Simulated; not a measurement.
# In³⁺ in [Kr] 4d10: an all-electron calculation

What are the levels of the indium ion In3+, how large are its shells, and how does its energy divide?

The numbers are computed with a radial shooting solver on a logarithmic mesh, Libxc functionals (scalar-relativistic Kohn-Sham, SCAN, spin-polarised, spherical densities, finite nucleus), except any that are marked as measured or tabulated.

### Step 1. What is computed

| Quantity | Value |
| --- | --- |
| element | indium (Z = 49) |
| charge | +3 |
| electrons | 46 |
| configuration | [Kr] 4d10 |
| nuclear rms radius | 4.6156 fm |

The outer shells:

In³⁺
```
[Kr] core
4d [↑↓][↑↓][↑↓][↑↓][↑↓]
```

### Step 2. Self-consistent calculation

Input:

```text
Z 49
configuration [Kr] 4d10
relativity scalar-relativistic
functional scan,scan
spin polarised
nucleus finite rms 4.6156 fm
c 137.035999084
```

Started as:

```console
$ python run_ks.py task.json out
```

All runs below come from this command, one after another.

Q: Predict the outcome of this run.

**Answer**, as computed:

```
                        quantity                   value
                    total energy     -5880.77246 hartree
exchange-correlation share of it                  2.72 %
                            −T/E                  1.0423
          highest occupied level          4d, -48.287 eV
    most extended occupied level  4d up, <r> = 1.15 bohr
 radius at density 0.001 e/bohr³               2.96 bohr
    maxima of the radial density                       4
         ionisation energy, NIST         55.45 (exp.) eV
```

What this shows: 4 principal shells are occupied and 4 maxima appear in the radial density. −T/E is 1.042: with relativity the kinetic term as defined here no longer equals −E. The top level binds by 48.287 eV, 87 % of the NIST ionisation energy of 55.45 eV; the potential of a semilocal functional falls off too fast, so its top eigenvalue is too shallow. 

**Sources of the measured values.**

From NIST: ionisation energy of In³⁺ 55.45 ± 0.04 eV.

Time and hardware: the run behind this took 0.2 s of wall time on one thread (processor not recorded).
